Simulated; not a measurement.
**MnPt2: symmetry broken, then relaxed**

Aim: for MnPt2, relax the cell and disturb the structure and relax it again.

Method: DFT PBEsol, scalar-relativistic, plane waves, PAW.

**1. The starting structure**

Symmetry: P-3m1, No. 164, trigonal system. The conventional cell has a = 2.858 Å, b = 2.858 Å, c = 6.533 Å, α = 90.00°, β = 90.00°, γ = 120.00°. Mn (site symmetry -3m) has 6 Pt at 2.64 Å and 6 Mn at 2.86 Å as nearest neighbours. Around Pt (site symmetry 3m) lie 3 Mn at 2.64 Å and 9 Pt at 2.86 to 2.91 Å.

Coordinates:

```xyz
3
Lattice="2.8584 0.0000 0.0000 -1.4292 2.4755 0.0000 0.0000 0.0000 6.5325" Properties=species:S:1:pos:R:3 pbc="T T T"
Mn    0.0000    0.0000    0.0000
Pt    0.0000    1.6503    4.4669
Pt    1.4292    0.8252    2.0656
```

The structure comes from the Materials Project (structure only).

**2. Quick check of gap, pressure and forces**

input.yaml reads:

```yaml
crystal:
  lattice:
    - [2.8584044518, 0.0, 0.0]
    - [-1.4292022259, 2.4754508696, 0.0]
    - [0.0, 0.0, 6.532504]
  atoms:
    - { symbol: Mn, position: [0.0, 0.0, 0.0], spin: 4.0 }
    - { symbol: Pt, position: [0.33333333, 0.66666667, 0.683794], spin: 1.0 }
    - { symbol: Pt, position: [0.66666667, 0.33333333, 0.316206], spin: 1.0 }
basis:
  ecutwfc: 420
kpoints:
  mp_grid: { grid: [6, 6, 4] }
hamiltonian:
  xc: pbesol
scf:
  occupations: { method: gaussian, width: 0.1 }
  lower_state_search: "off"
output:
  forces: true
  stress: true
  eigenvalues: true
  populations: true
magnetization:
  spin_polarized: true
```

On the command line:

```console
$ dft run input.yaml --threads 1 --pin off --max-ram 2560MiB --backend cpu --events-out ev --progress --plain --runs-dir out
```

The program printed, cut to the lines that bear on the results:

```text
[...]
SCF converged after 19 iterations
an eigenvalue changed by more than its tolerance at an iteration that met the thresholds in force, so the SCF went on 1 time: the last check found none over its tolerance
Magnetization: 4.5863 μB (27.7931 up, 23.2069 down)
Absolute magnetization: 4.6697 μB (∫|ρ↑−ρ↓|, with the PAW one-centre terms)
Spin contamination: 0.0739 ħ² per cell (⟨S²⟩ above its minimum at these occupations)
Per-site moments (μB) at R_I (Å): [(3.7282276416672593, 1.0906132915724025), (0.3356334348568684, 1.0906132915724025), (0.3356334348568687, 1.0906132915724027)]
Free energy (F): -28636.788791 eV
[...]
E sigma→0 (E₀):  -28636.782953 eV
Entropy (-TS):   -0.011677 eV (-3.892 meV/atom)
Fermi energy:    19.589309 eV
[...]
--- Forces (eV/Å), atoms counted from 1 ---
  atom   1  Mn    -0.00000000    -0.00000000     0.00000000
  atom   2  Pt    -0.00000000    -0.00000000    -0.01232125
  atom   3  Pt    -0.00000000     0.00000000     0.01232125
[...]
--- Stress (GPa, compression-positive) ---
      -10.650894       0.000000       0.000000
        0.000000     -10.650894      -0.000000
        0.000000      -0.000000      -7.220868
  P = ⅓ Tr σ = -9.5076 GPa (-95.076 kbar)
--- Band table (eV; the first three rows and the last of 48) ---
[...]
--- Löwdin populations: 3 sites ---
  site symbol       q [e]    m [muB]
     0     Mn     14.4687     3.9606
     1     Pt     18.0196     0.3203
     2     Pt     18.0196     0.3203
  spilling = 0.009647 (of n_electrons = 51.000000)
```

It took 8.5 s on 1 thread of Oxide Virtual Turin-like (Zen 5), shared host; peak memory 0.4 GiB.

Site by site:

```tsv
atom	moment in the atom's sphere (μB)	Löwdin electrons
Mn1	3.73	14.47
Pt2	0.34	18.02
Pt3	0.34	18.02
```

The Löwdin counts miss 0.49 of the 51 electrons, which the atomic orbitals do not span, so they are no charges.

The probe gives pressure -9.5 GPa, largest force 0.01 eV/Å, gap on this mesh none (metal). Stress or forces are large, so a loose relaxation on a coarse mesh comes first.

**3. A loose first relaxation**

input.yaml reads:

```yaml
crystal:
  lattice:
    - [2.8584044518, 0.0, 0.0]
    - [-1.4292022259, 2.4754508696, 0.0]
    - [0.0, 0.0, 6.532504]
  atoms:
    - { symbol: Mn, position: [0.0, 0.0, 0.0], spin: 4.1 }
    - { symbol: Pt, position: [0.33333333, 0.66666667, 0.683794], spin: 0.37 }
    - { symbol: Pt, position: [0.66666667, 0.33333333, 0.316206], spin: 0.37 }
basis:
  ecutwfc: 420
kpoints:
  mp_grid: { grid: [12, 12, 4] }
hamiltonian:
  xc: pbesol
scf:
  occupations: { method: gaussian, width: 0.1 }
output:
  forces: true
  stress: true
  eigenvalues: true
  populations: true
magnetization:
  spin_polarized: true
relax:
  adjacent_minimum: "off"
  f_tol: 0.05
  max_steps: 80
  cell: { stress_tol: 0.5 }
```

On the command line:

```console
$ dft run input.yaml --threads 1 --pin off --max-ram 2560MiB --backend cpu --events-out ev --progress --plain --runs-dir out
```

The program printed:

```text
Warning: RAYON_NUM_THREADS=1 ignored (pool sized by the plan → 1); use --threads N
Engine: dft, x86_64-unknown-linux-gnu
Pseudopotentials: kind: paw
Pseudopotential: Mn, paw, valence charge 15, recommended cutoff 420 eV (normal), Mn.paw
Pseudopotential: Pt, paw, valence charge 18, recommended cutoff 420 eV (normal), Pt.paw
Functional definition: PBEsol
  exchange = pbesol_x
  correlation = pbesol_c
Crystal: 3 atoms, lattice volume = 46.223 Å³
Basis set: ecut = 420 eV, 897 PW (Γ), exchange–correlation on 40×40×90 points (8 copies of the dense FFT grid, shifted against one another)
Bands: 34, of which v1, the nominal top of the filled ones, is band 26 counted from 1 (25 counted from 0)
Symmetry: 12 space group operations
Space group: P-3m1 (ITA 164), of the structure as read, at distance tolerance 3.6e-5 Å
Magnetic group: BNS 164.85 (UNI 1315), of the structure as read, at distance tolerance 3.6e-5 Å
k-points: 69 of 576
Non-local potential: Mn, projectors of the file, l = 0: 3, l = 1: 2, l = 2: 3, l = 3: 1
Non-local potential: Pt, projectors of the file, l = 0: 3, l = 1: 2, l = 2: 2, l = 3: 1
PAW form: soft (Blöchl's): semilocal exchange-correlation on the pseudo side does not see the compensation charge
PAW frozen core: Mn, regenerated for the run's functional, and the local potential with it (the file was generated under x = pbe(κ = 0.804, μ = 0.2195149727645171), c = pbe(β = 0.06672455060314922))
PAW frozen core: Pt, regenerated for the run's functional, and the local potential with it (the file was generated under x = pbe(κ = 0.804, μ = 0.2195149727645171), c = pbe(β = 0.06672455060314922))
PAW one-centre angular grid: Mn, 590 points (default); XC on 64 Gauss nodes
PAW one-centre angular grid: Pt, 590 points (default); XC on 64 Gauss nodes
Initial density: superposition of atomic densities (chi_scale 0.1, normalization cell, long waves kept (reshape's long-wave potential 0.20 eV rms))
Starting moments: Σ|m| = 4.84 μB on 3 of 3 sites
Initial wavefunctions: pseudopotential atomic-orbital guess
Functional: x = pbesol(κ = 0.804, μ = 0.12345679012345678), c = pbesol(β = 0.046)
SCF iter   1: F=—  HF=-28638.632412 eV  |F-HF|=—  |Δ(HF+E_count)|=         —  Δρ=9.23e-2 (↑8.19e-2 ↓9.23e-2)  dr2=4.19e1  dr2_m=6.22e-2  M=4.125 μB ∫|m|=4.156 μB  β_m=0.30  ethr=3.10e-3  ⟨swp⟩=5.6  Hψ=16139  notcnv=0  defer=9
Mixer restart at iter 1: flushing history
preconditioner: auto → Kerker (q_TF=auto, 2.773 Å⁻¹)  [metal: Δε(μ)=0.008 eV  Ē_g=8.922 eV  σ=0.100 eV  W_gap=0.05  n_scr=22 (ndim 8)  ℏωp=28.4 eV  f_vac=0.000  D(μ)=2.90/eV (n_scr^D=36)]
spin=Collinear: Kerker preconditioning applied to the charge; magnetization (m = ρ↑ − ρ↓) channel mixes plain (no charge-response kernel on spin).
SCF iter   2: F=—  HF=-28638.690216 eV  |F-HF|=—  |Δ(HF+E_count)|=   5.78e-2  Δρ=6.34e-2 (↑4.92e-2 ↓6.34e-2)  dr2=2.32e1  dr2_m=7.25e-2  M=4.090 μB ∫|m|=4.134 μB  β_m=0.56  ethr=3.10e-3  ⟨swp⟩=2.5  Hψ=8512  notcnv=0  defer=361
SCF iter   3: F=—  HF=-28636.655601 eV  |F-HF|=—  |Δ(HF+E_count)|=    2.03e0  Δρ=1.64e-2 (↑1.59e-2 ↓1.64e-2)  dr2=2.85e0  dr2_m=2.55e-3  M=4.095 μB ∫|m|=4.167 μB  β_m=0.60  ethr=3.10e-3  ⟨swp⟩=2.9  Hψ=9727  notcnv=0  defer=347
SCF iter   4: F=—  HF=-28636.200765 eV  |F-HF|=—  |Δ(HF+E_count)|=   4.55e-1  Δρ=2.02e-2 (↑2.02e-2 ↓1.93e-2)  dr2=5.71e-1  dr2_m=4.28e-3  M=4.102 μB ∫|m|=4.180 μB  β_m=0.70  ethr=3.10e-3  ⟨swp⟩=2.3  Hψ=6626  notcnv=0  defer=320
SCF iter   5: F=—  HF=-28636.603961 eV  |F-HF|=—  |Δ(HF+E_count)|=   4.03e-1  Δρ=1.12e-2 (↑3.39e-3 ↓1.12e-2)  dr2=6.98e-2  dr2_m=1.51e-2  M=4.205 μB ∫|m|=4.278 μB  β_m=0.85  ethr=1.12e-3  ⟨swp⟩=2.5  Hψ=8015  notcnv=0  defer=319
SCF iter   6: F=—  HF=-28636.678587 eV  |F-HF|=—  |Δ(HF+E_count)|=         —  Δρ=1.44e-2 (↑1.44e-2 ↓6.31e-3)  dr2=2.71e-2  dr2_m=4.32e-2  M=4.457 μB ∫|m|=4.530 μB  β_m=0.85  ethr=1.37e-4  ⟨swp⟩=2.3  Hψ=8475  notcnv=0  defer=323
Mixer restart at iter 6: flushing history
SCF iter   7: F=—  HF=-28636.670940 eV  |F-HF|=—  |Δ(HF+E_count)|=   7.65e-3  Δρ=5.50e-3 (↑5.50e-3 ↓2.85e-3)  dr2=2.67e-2  dr2_m=1.00e-3  M=4.420 μB ∫|m|=4.497 μB  β_m=0.74  ethr=5.32e-5  ⟨swp⟩=2.0  Hψ=9255  notcnv=0  defer=323
SCF iter   8: F=—  HF=-28636.667313 eV  |F-HF|=—  |Δ(HF+E_count)|=   3.63e-3  Δρ=3.32e-3 (↑3.32e-3 ↓1.35e-3)  dr2=1.61e-3  dr2_m=2.07e-3  M=4.464 μB ∫|m|=4.540 μB  β_m=0.80  ethr=5.23e-5  ⟨swp⟩=2.0  Hψ=7945  notcnv=0  defer=327
SCF iter   9: F=—  HF=-28636.666309 eV  |F-HF|=—  |Δ(HF+E_count)|=   1.00e-3  Δρ=5.85e-4 (↑5.85e-4 ↓4.65e-4)  dr2=1.99e-4  dr2_m=9.23e-5  M=4.460 μB ∫|m|=4.537 μB  β_m=0.90  ethr=3.17e-6  ⟨swp⟩=2.0  Hψ=7564  notcnv=0  defer=327
SCF iter  10: F=—  HF=-28636.666266 eV  |F-HF|=—  |Δ(HF+E_count)|=   4.33e-5  Δρ=3.09e-4 (↑3.09e-4 ↓1.95e-4)  dr2=1.14e-4  dr2_m=2.71e-6  M=4.459 μB ∫|m|=4.536 μB  β_m=0.95  ethr=3.90e-7  ⟨swp⟩=1.7  Hψ=5554  notcnv=0  defer=327
SCF iter  11: F=—  HF=-28636.666276 eV  |F-HF|=—  |Δ(HF+E_count)|=   1.03e-5  Δρ=1.28e-4 (↑1.28e-4 ↓8.63e-5)  dr2=2.53e-5  dr2_m=4.33e-7  M=4.458 μB ∫|m|=4.536 μB  β_m=0.97  ethr=2.23e-7  ⟨swp⟩=1.6  Hψ=5075  notcnv=0  defer=327
SCF iter  12: F=—  HF=-28636.666274 eV  |F-HF|=—  |Δ(HF+E_count)|=   1.82e-6  Δρ=1.96e-5 (↑1.09e-5 ↓1.96e-5)  dr2=7.64e-7  dr2_m=1.78e-8  M=4.458 μB ∫|m|=4.535 μB  β_m=0.99  ethr=4.97e-8  ⟨swp⟩=1.6  Hψ=5245  notcnv=0  defer=327
SCF iter  13: F=—  HF=-28636.666274 eV  |F-HF|=—  |Δ(HF+E_count)|=   3.51e-8  Δρ=6.28e-6 (↑5.71e-6 ↓6.28e-6)  dr2=1.18e-7  dr2_m=5.54e-10  M=4.458 μB ∫|m|=4.535 μB  β_m=0.99  ethr=1.50e-9  ⟨swp⟩=1.4  Hψ=4873  notcnv=0  defer=327
SCF iter  14: F=—  HF=-28636.666274 eV  |F-HF|=—  |Δ(HF+E_count)|=   1.35e-9  Δρ=6.16e-7 (↑6.16e-7 ↓5.68e-7)  dr2=4.06e-10  dr2_m=4.62e-11  M=4.458 μB ∫|m|=4.535 μB  β_m=1.00  ethr=2.32e-10  ⟨swp⟩=1.6  Hψ=5098  notcnv=0  defer=327
SCF iter  15: F=-28636.666274 eV  HF=-28636.666274 eV  |F-HF|=1.46e-11  |Δ(HF+E_count)|=  1.67e-10  Δρ=1.58e-7 (↑1.58e-7 ↓1.28e-7)  dr2=3.10e-11  dr2_m=1.63e-12  M=4.458 μB ∫|m|=4.535 μB  ethr=1.00e-12  ⟨swp⟩=6.7  Hψ=16807  notcnv=0
SCF 1 converged in 15 iterations: F = -28636.666274 eV  dr2 = 3.10e-11
relax step   1: F+E_penalty+E_count = -28636.66627410 eV  Δ(F+E_penalty+E_count) = +0.000e0 eV  max|allowed force component| = 3.527e-2 eV/Å  Δτ_max = 0.0000 Å  P = -9.123 GPa  Ω = 46.223 Å³  (15 SCF iters, dr2 threshold 1.00e-7 eV, accepted)
[... 19 lines left out ...]
relax step   2: F+E_penalty+E_count = -28636.59769978 eV  Δ(F+E_penalty+E_count) = +6.857e-2 eV  max|allowed force component| = 1.024e0 eV/Å  Δτ_max = 0.0563 Å  P = +13.710 GPa  Ω = 40.886 Å³  energy of the carried Pulay correction = +1.994e-3 eV  (11 SCF iters, dr2 threshold 3.00e-7 eV, rejected (line search))
[... 18 lines left out ...]
relax step   3: F+E_penalty+E_count = -28636.74837982 eV  Δ(F+E_penalty+E_count) = -8.211e-2 eV  max|allowed force component| = 5.805e-2 eV/Å  Δτ_max = 0.0053 Å  P = -0.973 GPa  Ω = 43.945 Å³  energy of the carried Pulay correction = +8.216e-4 eV  (12 SCF iters, accepted)
[... 14 lines left out ...]
relax step   4: F+E_penalty+E_count = -28636.75111642 eV  Δ(F+E_penalty+E_count) = -2.737e-3 eV  max|allowed force component| = 2.450e-2 eV/Å  Δτ_max = 0.0034 Å  P = +0.310 GPa  Ω = 43.588 Å³  energy of the carried Pulay correction = +9.541e-4 eV  (9 SCF iters, dr2 threshold 3.00e-7 eV, accepted)
[... 12 lines left out ...]
relax step   5: F+E_penalty+E_count = -28636.75152873 eV  Δ(F+E_penalty+E_count) = -4.123e-4 eV  max|allowed force component| = 1.007e-2 eV/Å  Δτ_max = 0.0011 Å  P = +0.093 GPa  Ω = 43.616 Å³  energy of the carried Pulay correction = +9.435e-4 eV  (7 SCF iters, dr2 threshold 3.00e-7 eV, accepted)
[... 14 lines left out ...]
relax step   6: F+E_penalty+E_count = -28636.75047201 eV  Δ(F+E_penalty+E_count) = +1.057e-3 eV  max|allowed force component| = 1.004e-2 eV/Å  Δτ_max = 0.0000 Å  P = +0.102 GPa  Ω = 43.616 Å³  stress off target by 2.98e-1 GPa  SCF on the basis re-selected at this cell (its energy is not comparable with the rows above)  (9 SCF iters)
basis re-selected at this cell: Δ(F+E_penalty+E_count) = +1.057e-3 eV, ΔP = +0.009 GPa vs the last step (what re-selecting the basis moved, of the pressure what is left beyond the Pulay correction that the steps carried, after the strain that the cell walked since its last selection, with what the two solves' SCF thresholds leave and, on support functions, any second-order correction that the steps lacked; it is no measure of the basis error at this ecutwfc). This SCF's stress stands 2.98e-1 GPa from its target on what of the cell is left free (relax.cell.stress_tol is 5.00e-1 GPa) and its largest allowed force component is 1.00e-2 eV/Å (relax.f_tol is 5.00e-2 eV/Å): within both
SCF converged after 9 iterations
Magnetization: 4.0793 μB (27.5397 up, 23.4603 down)
Absolute magnetization: 4.1489 μB (∫|ρ↑−ρ↓|, with the PAW one-centre terms)
Spin contamination: 0.1328 ħ² per cell (⟨S²⟩ above its minimum at these occupations)
Per-site moments (μB) at R_I (Å): [(3.4623046778802506, 1.0822192635816215), (0.22326084390336104, 1.0822192635816215), (0.22326084390336082, 1.0822192635816217)]
Free energy (F): -28636.750472 eV
Harris-Foulkes:  -28636.750472 eV  (|F-HF|=1.98e-9)
Internal energy: -28636.731351 eV  (E = F + TS)
E sigma→0 (E₀):  -28636.740912 eV
Entropy (-TS):   -0.019121 eV (-6.374 meV/atom)
Fermi energy:    21.084606 eV
--- Per-component energies (eV) ---
  E_band       = -487.075025
  E_kinetic    = 1579.827195
  E_local      = -4768.875712  (includes V_loc(G=0)·N_el)
  E_nonlocal   = 653.395488
  E_hartree    = 1841.227617
  E_xc         = -633.668098
  E_vxc        = -750.048894  (∫ρ·V_xc dr)
  E_paw        = -19905.789451  (= ΣΔE_a)
  E_vpaw       = -883.828352  (= ΣTr[D̂ρ^β])
  E_aug_tail   = 0.000371  (compensation charges beyond the density's cutoff)
  E_ewald      = -7403.592374
  E_core_change = 0.743613  (= ΣΔE_core)
  E_smearing   = -0.019121  (= −TS)
  E_closure    = -0.000000  (closes the sum)
  Σ components = -28636.750472   (vs F -28636.750472, Δ=0.00e0)
--- Forces (eV/Å), atoms counted from 1 ---
  atom   1  Mn    -0.00000000     0.00000000     0.00000000
  atom   2  Pt     0.00000000     0.00000000    -0.01003859
  atom   3  Pt    -0.00000000    -0.00000000     0.01003859
  max |Σ_I F_I| component: 4.63e-18 eV/Å
--- Stress (GPa, compression-positive) ---
        0.004791      -0.000000      -0.000000
       -0.000000       0.004791       0.000000
       -0.000000       0.000000       0.297647
  P = ⅓ Tr σ = 0.1024 GPa (1.024 kbar)
--- Band table (eV; the first three rows and the last of 138) ---
  k-point 0 ↑: bands = ["-77.5584", "-77.5485", "-59.4282", "-31.8316", "-31.6748", "-31.5899", "-31.5899", "-31.5692", "-31.5692", "-28.3018", "-28.1983", "-28.1983", "11.1691", "13.3915", "14.8527", "17.2593", "17.2593", "17.3898", "17.3898", "17.4832", "18.1074", "18.2071", "18.2071", "18.8150", "19.5905", "19.5905", "20.0125", "20.0125", "20.3926", "20.3926", "31.0961", "32.0339", "36.1133", "36.1464"]
[... 3 lines left out ...]
--- Relaxed structure (5 steps of the walk, 4 accepted, 1 SCFs on fresh bases) ---
  F+E_penalty+E_count = -28636.75047201 eV   max|allowed force component| = 1.004e-2 eV/Å   (the final SCF, on the basis selected at the relaxed cell)
  cell:  # Å, volume = 43.6158 Å³
    - [2.7752578273348707, -5.72666550123538e-33, 6.544859407512206e-33]
    - [-1.3876289136674353, 2.403443780523605, 2.2261311448313028e-32]
    - [2.2436111288406143e-32, 6.551169214095153e-32, 6.538934761745366]
  atoms:
    - { symbol: Mn, position: [1.0537741033219389e-33, -2.750055537979012e-34, -4.425876805118953e-20] }
    - { symbol: Pt, position: [0.33333333333333337, 0.6666666666666667, 0.6822980603051446] }
    - { symbol: Pt, position: [0.6666666666666667, 0.33333333333333337, 0.3177019396948555] }
--- Löwdin populations: 3 sites ---
  site symbol       q [e]    m [muB]
     0     Mn     14.5472     3.6698
     1     Pt     17.9789     0.2050
     2     Pt     17.9789     0.2050
  spilling = 0.009704 (of n_electrons = 51.000000)
```

Run time: 91 s. Hardware: 1 thread of Oxide Virtual Turin-like (Zen 5), shared host; peak memory 0.52 GiB.

Relaxation path:

```csv
step,energy from step 1 (eV/cell),largest force component (eV/Å),pressure (GPa),volume (Å³)
1,0.0000,0.0353,-9.12,46.22
2,0.0686,1.0243,13.71,40.89
3,-0.0821,0.0580,-0.97,43.95
4,-0.0848,0.0245,0.31,43.59
5,-0.0853,0.0101,0.09,43.62
6,-0.0842,0.0100,0.10,43.62
```

Step 1 is the start. Step 6 repeats the geometry before it on a plane-wave basis chosen anew for that cell, so its energy need not be comparable with the rows above. Step 2 was tried and not accepted.

|  | before | after | change |
| --- | --- | --- | --- |
| a (Å) | 2.858 | 2.775 | -2.9 % |
| b (Å) | 2.858 | 2.775 | -2.9 % |
| c (Å) | 6.533 | 6.539 | +0.1 % |
| volume (Å³/atom) | 15.41 | 14.54 | -5.6 % |
| shortest distance (Å) | 2.644 | 2.624 | -0.8 % |
| space group (0.01 Å) | P-3m1 | P-3m1 | same |

Forces and stress were held to the start's 12 operations: a distortion of lower symmetry was not tested.

Per atom:

```tsv
atom	moment in the atom's sphere (μB)	Löwdin electrons
Mn1	3.46	14.55
Pt2	0.22	17.98
Pt3	0.22	17.98
```

The Löwdin counts miss 0.50 of the 51 electrons, which the atomic orbitals do not span, so they are no charges.

[end of part 1 of 2]
